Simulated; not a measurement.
# ZrRu: response to strain

Aim: deform ZrRu (equal xy, yz and zx engineering shear strains of +2 %) and compute stress, forces and field gradients with LAPW, PAW and all-electron datasets made for the crystal.

Computed with an electronic-structure code (DFT PBEsol, scalar-relativistic, unless a step's input says otherwise).

## Step 1: The starting structure

The structure is cubic, space group Pm-3m (No. 221). Conventional cell: a = 3.250 Å, b = 3.250 Å, c = 3.250 Å, α = 90.00°, β = 90.00°, γ = 90.00°. Zr (site symmetry m-3m) has 8 Ru at 2.81 Å as nearest neighbours. Ru (site symmetry m-3m) has 8 Zr at 2.81 Å as nearest neighbours.

As a file:

```
Zr Ru
1.0
     3.25000    0.00000    0.00000
     0.00000    3.25000    0.00000
     0.00000    0.00000    3.25000
Zr Ru
1 1
Cartesian
  1.6250 1.6250 1.6250
  0.0000 0.0000 0.0000
```

Atoms are numbered in the order of the input: Zr1, Ru2.

## Step 2: The deformed structure

Space group Pm-3m before, R-3m after.

## Step 3: All-electron LAPW

The input, input.yaml:

```yaml
crystal:
  lattice:
    - [3.25, 0.0325, 0.0325]
    - [0.0325, 3.25, 0.0325]
    - [0.0325, 0.0325, 3.25]
  atoms:
    - { symbol: Zr, position: [0.5, 0.5, 0.5] }
    - { symbol: Ru, position: [0.0, 0.0, 0.0] }
kpoints:
  mp_grid: { grid: [13, 13, 13] }
  band_path:
    path:
      - [0.0, 0.0, 0.0]
      - [0.5, 0.5, 0.5]
      - [0.5193194925, 0.4806805075, 0.5]
      - [0.5, -0.4806805075, 0.4806805075]
      - [0.5, 0.0, 0.0]
      - [0.0, 0.0, 0.0]
      - [0.4903402537, -0.4903402537, 0.0]
      - [0.5096597463, 0.0, 0.4903402537]
      - [0.5, 0.0, 0.5]
    npoints: 5
scf:
  occupations: { method: fermi_dirac, width: 0.08 }
hamiltonian:
  xc: pbesol
  pseudopotentials: { kind: all_electron, lapw: { basis_error: 0.00025 } }
output:
  forces: true
  stress: true
  eigenvalues: true
```

Started as:

```
dft run input.yaml --threads 1 --pin off --max-ram 3072MiB --backend cpu --events-out ev --progress --plain --runs-dir out
```

The log of the run, shortened:

```text
LAPW: plane waves up to 8.434 Å⁻¹, error target 2.5e-4 eV per atom; small_component_spin mean_spin; Zr in spheres of 1.360 Å, 30 of its electrons in bands, Dirac shells []; Ru in spheres of 1.436 Å, 26 of its electrons in bands, Dirac shells []
[...]
Pseudopotentials: kind: all_electron
Pseudopotential: Zr, LAPW, valence charge 30, Koelling and Harmon's equation, gaussian nucleus
Pseudopotential: Ru, LAPW, valence charge 26, Koelling and Harmon's equation, gaussian nucleus
Functional definition: PBEsol
[...]
Crystal: 2 atoms, lattice volume = 34.318 Å³
Basis set: ecut = 270.9903714346598 eV, 353 PW (Γ), exchange–correlation at level 2
Bands: 34, of which v1, the nominal top of the filled ones, is band 28 counted from 1 (27 counted from 0)
Symmetry: 12 space group operations
Space group: R-3m (ITA 166), of the structure as read, at distance tolerance 3.2e-5 Å
k-points: 231 of 2197
[...]
SCF iter   1: F=—  HF=-221107.260921 eV  |F-HF|=—  |Δ(HF+E_count)|=         —  Δρ=4.94e-2  dr2=9.82e-1  ethr=1.75e-3  ⟨swp⟩=2.0  Hψ=48366  notcnv=0
[...]
the basis was enlarged: its passes take 1.5 MiB over the memory plan, 1 of 1 planned eigensolver slots
[...]
SCF iter  12: F=-221106.213677 eV  HF=-221106.213677 eV  |F-HF|=1.41e-8  |Δ(HF+E_count)|=   5.51e-8  Δρ=5.46e-6  dr2=1.29e-8  ethr=5.15e-10  ⟨swp⟩=2.0  Hψ=23460  notcnv=0
[...]
NSCF: frozen V_eff on 41 k-points
SCF converged after 12 iterations
Free energy (F): -221106.213677 eV
[...]
E sigma→0 (E₀):  -221106.207178 eV
Entropy (-TS):   -0.012997 eV (-6.499 meV/atom)
Fermi energy:    20.921616 eV
[...]
--- Forces (eV/Å), atoms counted from 1 ---
  atom   1  Zr    -0.00000000    -0.00000000     0.00000000
  atom   2  Ru    -0.00000000     0.00000000     0.00000000
[...]
--- Stress (GPa, compression-positive) ---
       -2.999546      -1.225908      -1.225908
       -1.225908      -2.999546      -1.225908
       -1.225908      -1.225908      -2.999546
  P = ⅓ Tr σ = -2.9995 GPa (-29.995 kbar)
--- Band table (eV; the first three rows and the last of 231) ---
[...]
```

Wall time 89 s (1 thread of Intel Xeon Platinum 8488C (Sapphire Rapids), shared host); peak memory 0.98 GiB.

Result: pressure -3.00 GPa; no gap.

## Step 4: PAW on the default files

The input, input.yaml:

```yaml
crystal:
  lattice:
    - [3.25, 0.0325, 0.0325]
    - [0.0325, 3.25, 0.0325]
    - [0.0325, 0.0325, 3.25]
  atoms:
    - { symbol: Zr, position: [0.5, 0.5, 0.5] }
    - { symbol: Ru, position: [0.0, 0.0, 0.0] }
kpoints:
  mp_grid: { grid: [13, 13, 13] }
scf:
  occupations: { method: fermi_dirac, width: 0.08 }
hamiltonian:
  xc: pbesol
  pseudopotentials: { kind: paw }
output:
  forces: true
  stress: true
  eigenvalues: true
  efg: { contact_densities: true }
```

Started as:

```
dft run input.yaml --threads 1 --pin off --max-ram 3072MiB --backend cpu --events-out ev --progress --plain --runs-dir out
```

The log of the run, shortened:

```text
Zr, Ru: output.efg is read without spin–orbit coupling, which moves field gradients at and beside such atoms by some per cent and up to a factor of two; PAW files take it under magnetization.noncollinear and magnetization.spin_orbit
[...]
Pseudopotentials: kind: paw
Pseudopotential: Zr, paw, valence charge 12, recommended cutoff 420 eV (normal)
Pseudopotential: Ru, paw, valence charge 16, recommended cutoff 420 eV (normal)
Functional definition: PBEsol
[...]
Crystal: 2 atoms, lattice volume = 34.318 Å³
Basis set: ecut = 420 eV, 691 PW (Γ), exchange–correlation on 48×48×48 points (8 copies of the dense FFT grid, shifted against one another)
Bands: 18, of which v1, the nominal top of the filled ones, is band 14 counted from 1 (13 counted from 0)
Symmetry: 12 space group operations
Space group: R-3m (ITA 166), of the structure as read, at distance tolerance 3.2e-5 Å
k-points: 231 of 2197
[...]
  atom   1  Zr     0.00000000     0.00000000     0.00000000
  atom   2  Ru    -0.00000000     0.00000000    -0.00000000
[...]
--- Stress (GPa, compression-positive) ---
       -2.997699      -1.224967      -1.224967
       -1.224967      -2.997699      -1.224967
       -1.224967      -1.224967      -2.997699
  P = ⅓ Tr σ = -2.9977 GPa (-29.977 kbar)
--- PAW observables at the nuclei: V_zz in 10²¹ V/m², potentials from the cell's mean, atoms counted from 1 ---
  atom   1  Zr V_zz =    +0.311930   η = 0.0000   by run symmetry: allowed
            electrostatic potential = -5933.624545 V   contact ρ = 489732.116832 e/Å³
  atom   2  Ru V_zz =    -1.155722   η = 0.0000   by run symmetry: allowed
            electrostatic potential = -6800.889420 V   contact ρ = 718378.349031 e/Å³
--- Band table (eV; the first three rows and the last of 231) ---
  k-point 0: bands = ["-53.6536", "-29.9113", "-23.6726", "-23.6726", "-23.6440", "-7.7790", "-7.7790", "-7.7627", "12.0497", "13.9786", "13.9786", "17.0957", "17.0957", "17.4147", "20.6337", "20.6337", "23.4764", "23.8426"]
[...]
```

Wall time 7.4 s (1 thread of Intel Xeon Platinum 8488C (Sapphire Rapids), shared host); peak memory 0.51 GiB.

This run gives: pressure -3.00 GPa; no gap; Vzz Zr1 0.31 (η = 0.00), Ru2 -1.16 (η = 0.00) (10²¹ V/m²).

## Step 5: All-electron PAW on datasets made for the crystal

Changes to input.yaml since step 4:

```diff
@@ -14,3 +14,3 @@
   xc: pbesol
-  pseudopotentials: { kind: paw }
+  pseudopotentials: { kind: all_electron, datasets: crystal }
 output:
```

Started as:

```
dft run input.yaml --threads 1 --pin off --max-ram 3072MiB --backend cpu --events-out ev --progress --plain --runs-dir out
```

The log of the run, shortened:

```text
[...]
band count auto-derived: 21 (N_el = 28.0; filled up to band 14; 18 by the electrons, moments and atoms)
Zr, Ru: output.efg is read without spin–orbit coupling, which moves field gradients at and beside such atoms by some per cent and up to a factor of two; PAW files take it under magnetization.noncollinear and magnetization.spin_orbit
[...]
Pseudopotentials: kind: all_electron
Pseudopotential: Zr, paw, valence charge 12, recommended cutoff 260 eV (normal), Koelling and Harmon's equation, gaussian nucleus
Pseudopotential: Ru, paw, valence charge 16, recommended cutoff 260 eV (normal), Koelling and Harmon's equation, gaussian nucleus
Functional definition: PBEsol
[...]
Crystal: 2 atoms, lattice volume = 34.318 Å³
Basis set: ecut = 260 eV, 329 PW (Γ), exchange–correlation on 36×36×36 points (8 copies of the dense FFT grid, shifted against one another)
[...]
  atom   1  Zr     0.00000000     0.00000000    -0.00000000
  atom   2  Ru    -0.00000000    -0.00000000     0.00000000
[...]
--- Stress (GPa, compression-positive) ---
       -2.997386      -1.226212      -1.226212
       -1.226212      -2.997386      -1.226212
       -1.226212      -1.226212      -2.997386
  P = ⅓ Tr σ = -2.9974 GPa (-29.974 kbar)
--- PAW observables at the nuclei: V_zz in 10²¹ V/m², potentials from the cell's mean, atoms counted from 1 ---
  atom   1  Zr V_zz =    +0.329866   η = 0.0000   by run symmetry: allowed
            electrostatic potential = -5931.707000 V   contact ρ = 489794.402071 e/Å³
  atom   2  Ru V_zz =    -1.169522   η = 0.0000   by run symmetry: allowed
            electrostatic potential = -6799.197616 V   contact ρ = 718406.935852 e/Å³
--- Band table (eV; the first three rows and the last of 231) ---
  k-point 0: bands = ["-51.5556", "-27.8206", "-21.5752", "-21.5752", "-21.5474", "-5.6890", "-5.6890", "-5.6727", "14.1381", "16.0678", "16.0678", "19.1845", "19.1845", "19.5033", "22.7248", "22.7248", "25.5682", "25.9346", "25.9346"]
[...]
```

Wall time 29 s (1 thread of Intel Xeon Platinum 8488C (Sapphire Rapids), shared host); peak memory 0.82 GiB.

Read from it: pressure -3.00 GPa; no gap; Vzz Zr1 0.33 (η = 0.00), Ru2 -1.17 (η = 0.00) (10²¹ V/m²).

## Step 6: Side by side

Stress (GPa, compression positive):

```tsv
method	xx	yy	zz	yz	xz	xy
LAPW	-3.00	-3.00	-3.00	-1.23	-1.23	-1.23
PAW	-3.00	-3.00	-3.00	-1.22	-1.22	-1.22
crystal datasets	-3.00	-3.00	-3.00	-1.23	-1.23	-1.23
```

| method | pressure (GPa) | Vzz Zr1 (10²¹ V/m²) | Vzz Ru2 (10²¹ V/m²) | SCF cycles, all passes |
| --- | --- | --- | --- | --- |
| LAPW | -3.00 | – | – | 12 |
| PAW | -3.00 | 0.31 | -1.16 | 6 |
| crystal datasets | -3.00 | 0.33 | -1.17 | 10 |

## Step 7: Summary of results

| quantity | value |
| --- | --- |
| pressure | LAPW -3.00, PAW -3.00, crystal datasets -3.00 GPa |
| largest shear or deviatoric stress (LAPW) | 1.23 GPa |

**Reading.** The largest part of the stress beyond the pressure is 1.23 GPa in size; the atoms are carried along and not relaxed. No run of the undeformed cell stands beside it, so the pressure holds what the given cell had before the change. PAW: stress within 0.01 GPa of LAPW. Crystal datasets: stress within 0.01 GPa of LAPW.
